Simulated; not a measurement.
**Mn²⁺ in [Ar] 3d5: an all-electron calculation**

What are the levels of the manganese ion Mn2+, how large are its shells, and how does its energy divide?

Method: non-relativistic Kohn-Sham, LDA (Slater exchange, VWN5 correlation), spin-unpolarised, spherical densities, point nucleus. Code: a radial shooting solver on a logarithmic mesh, Libxc functionals.

**1. What is computed**

```
element       : manganese (Z = 25)
charge        : +2
electrons     : 23
configuration : [Ar] 3d5
```

Outer shells as boxes (Hund's rule):

Mn²⁺
```
[Ar] core
3d [↑ ][↑ ][↑ ][↑ ][↑ ]
```

**2. The calculation**

Settings of this run:

```text
Z 25
configuration [Ar] 3d5
relativity non-relativistic
functional lda,vwn5
spin unpolarised
nucleus point
```

**Question.** What will this run give?

The runs gave:

| quantity | value |
| --- | --- |
| total energy | -1147.55943 hartree |
| exchange-correlation share of it | 4.27 % |
| −T/E | 0.9988 |
| highest occupied level | 3d, -24.782 eV |
| most extended occupied level | 3d, <r> = 1.14 bohr |
| radius at density 0.001 e/bohr³ | 3.08 bohr |
| maxima of the radial density | 3 |
| ionisation energy, NIST | 33.67 (exp.) eV |

What this shows: The radial density shows 3 maxima for 3 occupied principal shells. −T/E = 0.9988, near the virial value of 1. Minus the highest eigenvalue, 24.782 eV, is 74 % of the tabulated ionisation energy (33.67 eV); the potential of a semilocal functional falls off too fast, so its top eigenvalue is too shallow. Spin polarisation and multiplet splitting are left out.

**Sources of the measured values.**

From NIST: ionisation energy of Mn²⁺ 33.668 ± 0.012 eV.

Cost: the run behind this took 0.07 s of wall time on one thread (processor not recorded).
